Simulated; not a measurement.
# In₃Sb: a line through a two-coordinate scan, part 2 of 2

How does the energy of In₃Sb (Pm-3m, No. 221; 4 atoms in the cell) vary with volume per atom, at length along [111] over the lengths across it = 1.049?

DFT LDA, scalar-relativistic, plane waves, PAW. The steps go on from the part before.

### Step 9. The run at (26.75 Å³, 1.049)

The input, input.yaml:

```yaml
crystal:
  lattice:
    - [4.7487516652, 0.0769293409, 0.0769293409]
    - [0.0769293409, 4.7487516652, 0.0769293409]
    - [0.0769293409, 0.0769293409, 4.7487516652]
  atoms:
    - { symbol: In, position: [0.5, 0.5, 0.0] }
    - { symbol: In, position: [0.5, 0.0, 0.5] }
    - { symbol: In, position: [0.0, 0.5, 0.5] }
    - { symbol: Sb, position: [0.0, 0.0, 0.0] }
basis:
  ecutwfc: 420
kpoints:
  mp_grid: { grid: [10, 10, 10] }
hamiltonian:
  xc: lda
  pseudopotentials: { kind: paw, paw: { folder: soft_1 } }
scf:
  occupations: { method: gaussian, width: 0.15 }
output:
  forces: true
  stress: true
  eigenvalues: true
```

On the command line:

```
$ dft run input.yaml --threads 2 --pin off --max-ram 4096MiB --backend cpu --events-out ev --progress --plain --runs-dir out
```

Output, shortened:

```text
Warning: <dir> the record states the generating functional pbe (its physics header spells it `PBE`), which answers neither for hamiltonian.xc's functional nor for the lda family's — results may be inconsistent (PPs are generated against a specific XC)
[...]
Warning: RAYON_NUM_THREADS=2 ignored (pool sized by the plan → 2); use --threads N
[...]
Pseudopotentials: kind: paw
Pseudopotential: In, paw, valence charge 13, recommended cutoff 420 eV (normal), <dir>
Pseudopotential: Sb, paw, valence charge 15, recommended cutoff 420 eV (normal), <dir>
Functional definition: SPW92
[...]
Crystal: 4 atoms, lattice volume = 107.004 Å³
Basis set: ecut = 420 eV, 2061 PW (Γ)
Bands: 33, of which v1, the nominal top of the filled ones, is band 27 counted from 1 (26 counted from 0)
Symmetry: 12 space group operations
Space group: R-3m (ITA 166), of the structure as read, at distance tolerance 4.7e-5 Å
k-points: 116 of 1000
[...]
SCF iter   1: F=—  HF=-22707.563936 eV  |F-HF|=—  |Δ(HF+E_count)|=         —  Δρ=1.55e-2  dr2=5.34e-1  ethr=3.10e-3  ⟨swp⟩=7.2  Hψ=15767  notcnv=0  defer=8
[...]
SCF iter   8: F=-22707.364181 eV  HF=-22707.364181 eV  |F-HF|=5.30e-9  |Δ(HF+E_count)|=   2.89e-7  Δρ=3.33e-6  dr2=1.24e-8  ethr=1.85e-10  ⟨swp⟩=10.3  Hψ=18812  notcnv=0
[...]
SCF converged after 8 iterations
Free energy (F): -22707.364181 eV
[...]
E sigma→0 (E₀):  -22707.353705 eV
Entropy (-TS):   -0.020952 eV (-5.238 meV/atom)
Fermi energy:    10.040223 eV
[...]
--- Forces (eV/Å), atoms counted from 1 ---
  atom   1  In     0.00000000     0.00000000     0.00000000
  atom   2  In     0.00000000    -0.00000000     0.00000000
  atom   3  In     0.00000000    -0.00000000    -0.00000000
  atom   4  Sb    -0.00000000     0.00000000    -0.00000000
[...]
--- Stress (GPa, compression-positive) ---
       -2.051570      -0.204101      -0.204101
       -0.204101      -2.051570      -0.204101
       -0.204101      -0.204101      -2.051570
  P = ⅓ Tr σ = -2.0516 GPa (-20.516 kbar)
--- Band table (eV; the first three rows and the last of 116) ---
[...]
```

Run time: 3.1 s. Hardware: 2 threads of AMD EPYC 9R45 (Zen 5), shared host; peak memory 0.6 GiB.

That is 9 meV/atom from the zero.

### Step 10. Point (27.36 Å³, 1.049)

input.yaml: that of step 9 with these lines changed.

```diff
@@ -2,5 +2,5 @@
   lattice:
-    - [4.7487516652, 0.0769293409, 0.0769293409]
-    - [0.0769293409, 4.7487516652, 0.0769293409]
-    - [0.0769293409, 0.0769293409, 4.7487516652]
+    - [4.7847506743, 0.0775125216, 0.0775125216]
+    - [0.0775125216, 4.7847506743, 0.0775125216]
+    - [0.0775125216, 0.0775125216, 4.7847506743]
   atoms:
```

On the command line:

```
$ dft run input.yaml --threads 2 --pin off --max-ram 4096MiB --backend cpu --events-out ev --progress --plain --runs-dir out
```

Output, shortened:

```text
[...]
SCF converged after 8 iterations
Free energy (F): -22707.326238 eV
[...]
E sigma→0 (E₀):  -22707.315765 eV
Entropy (-TS):   -0.020947 eV (-5.237 meV/atom)
Fermi energy:    9.704434 eV
[...]
--- Forces (eV/Å), atoms counted from 1 ---
  atom   1  In     0.00000000     0.00000000     0.00000000
  atom   2  In     0.00000000    -0.00000000    -0.00000000
  atom   3  In    -0.00000000     0.00000000     0.00000000
  atom   4  Sb    -0.00000000     0.00000000     0.00000000
[...]
--- Stress (GPa, compression-positive) ---
       -2.887053      -0.169894      -0.169894
       -0.169894      -2.887053      -0.169894
       -0.169894      -0.169894      -2.887053
  P = ⅓ Tr σ = -2.8871 GPa (-28.871 kbar)
--- Band table (eV; the first three rows and the last of 116) ---
[...]
```

It took 3.1 s on 2 threads of AMD EPYC 9R45 (Zen 5), shared host; peak memory 0.6 GiB.

On the map this point reads 19 meV/atom.

### Step 11. Point (28.59 Å³, 1.049)

input.yaml: that of step 10 with these lines changed.

```diff
@@ -2,5 +2,5 @@
   lattice:
-    - [4.7847506743, 0.0775125216, 0.0775125216]
-    - [0.0775125216, 4.7847506743, 0.0775125216]
-    - [0.0775125216, 0.0775125216, 4.7847506743]
+    - [4.855110365, 0.0786523421, 0.0786523421]
+    - [0.0786523421, 4.855110365, 0.0786523421]
+    - [0.0786523421, 0.0786523421, 4.855110365]
   atoms:
```

On the command line:

```
$ dft run input.yaml --threads 2 --pin off --max-ram 4096MiB --backend cpu --events-out ev --progress --plain --runs-dir out
```

Output, shortened:

```text
[...]
SCF converged after 8 iterations
Free energy (F): -22707.216353 eV
[...]
E sigma→0 (E₀):  -22707.205871 eV
Entropy (-TS):   -0.020964 eV (-5.241 meV/atom)
Fermi energy:    9.079683 eV
[...]
--- Forces (eV/Å), atoms counted from 1 ---
  atom   1  In    -0.00000000     0.00000000    -0.00000000
  atom   2  In    -0.00000000    -0.00000000     0.00000000
  atom   3  In    -0.00000000     0.00000000     0.00000000
  atom   4  Sb     0.00000000    -0.00000000    -0.00000000
[...]
--- Stress (GPa, compression-positive) ---
       -4.234580      -0.115353      -0.115353
       -0.115353      -4.234580      -0.115353
       -0.115353      -0.115353      -4.234580
  P = ⅓ Tr σ = -4.2346 GPa (-42.346 kbar)
--- Band table (eV; the first three rows and the last of 116) ---
[...]
```

It took 3.8 s on 2 threads of AMD EPYC 9R45 (Zen 5), shared host; peak memory 0.62 GiB.

Energy on the map's scale: 46 meV/atom.

### Step 12. Results

The summary covers parts 1 to 2.

```
volume per atom (Å³)  step  energy (meV/atom)  slope (meV/atom per Å³)  pressure (GPa)
               22.46     3                 75                      −55             8.7
               23.08     4                 46                      −40             6.4
               23.69     5                 25                      −28             4.5
               24.30     6                 12                      −17             2.8
               24.91     7                3.8                       −8             1.3
               25.53     8                1.3                        0             0.0
               26.14     –                3.4                        7            −1.1
               26.75     9                  9                       13            −2.1
               27.36    10                 19                       18            −2.9
               27.98     –                 31                       23            −3.6
               28.59    11                 46                       26            −4.2
```

Energies count from the relaxed crystal. Rows without a step come from runs not printed here or follow by symmetry. Slopes come from the forces (and the stress, where the cell changes), not from differences of energies.

In words: Of the points computed the energy is lowest at 25.53 Å³, 1.3 meV/atom from the zero. Energies and slopes round the minimum, fitted together, put the minimum at 25.539 Å³, with a curvature of about 12 meV/atom per (Å³)². V·d²E/dV² there is about 49 GPa, a bulk modulus under this line's constraint. The well is lopsided: two grid steps out, the energy rises by 10 meV/atom towards smaller values and 8 meV/atom towards larger ones. The highest point computed, at 22.46 Å³, lies 74 meV/atom above the lowest. This is one cut through a surface in two coordinates; the map's lowest point lies off it. Spin-orbit coupling is left out for Sb.
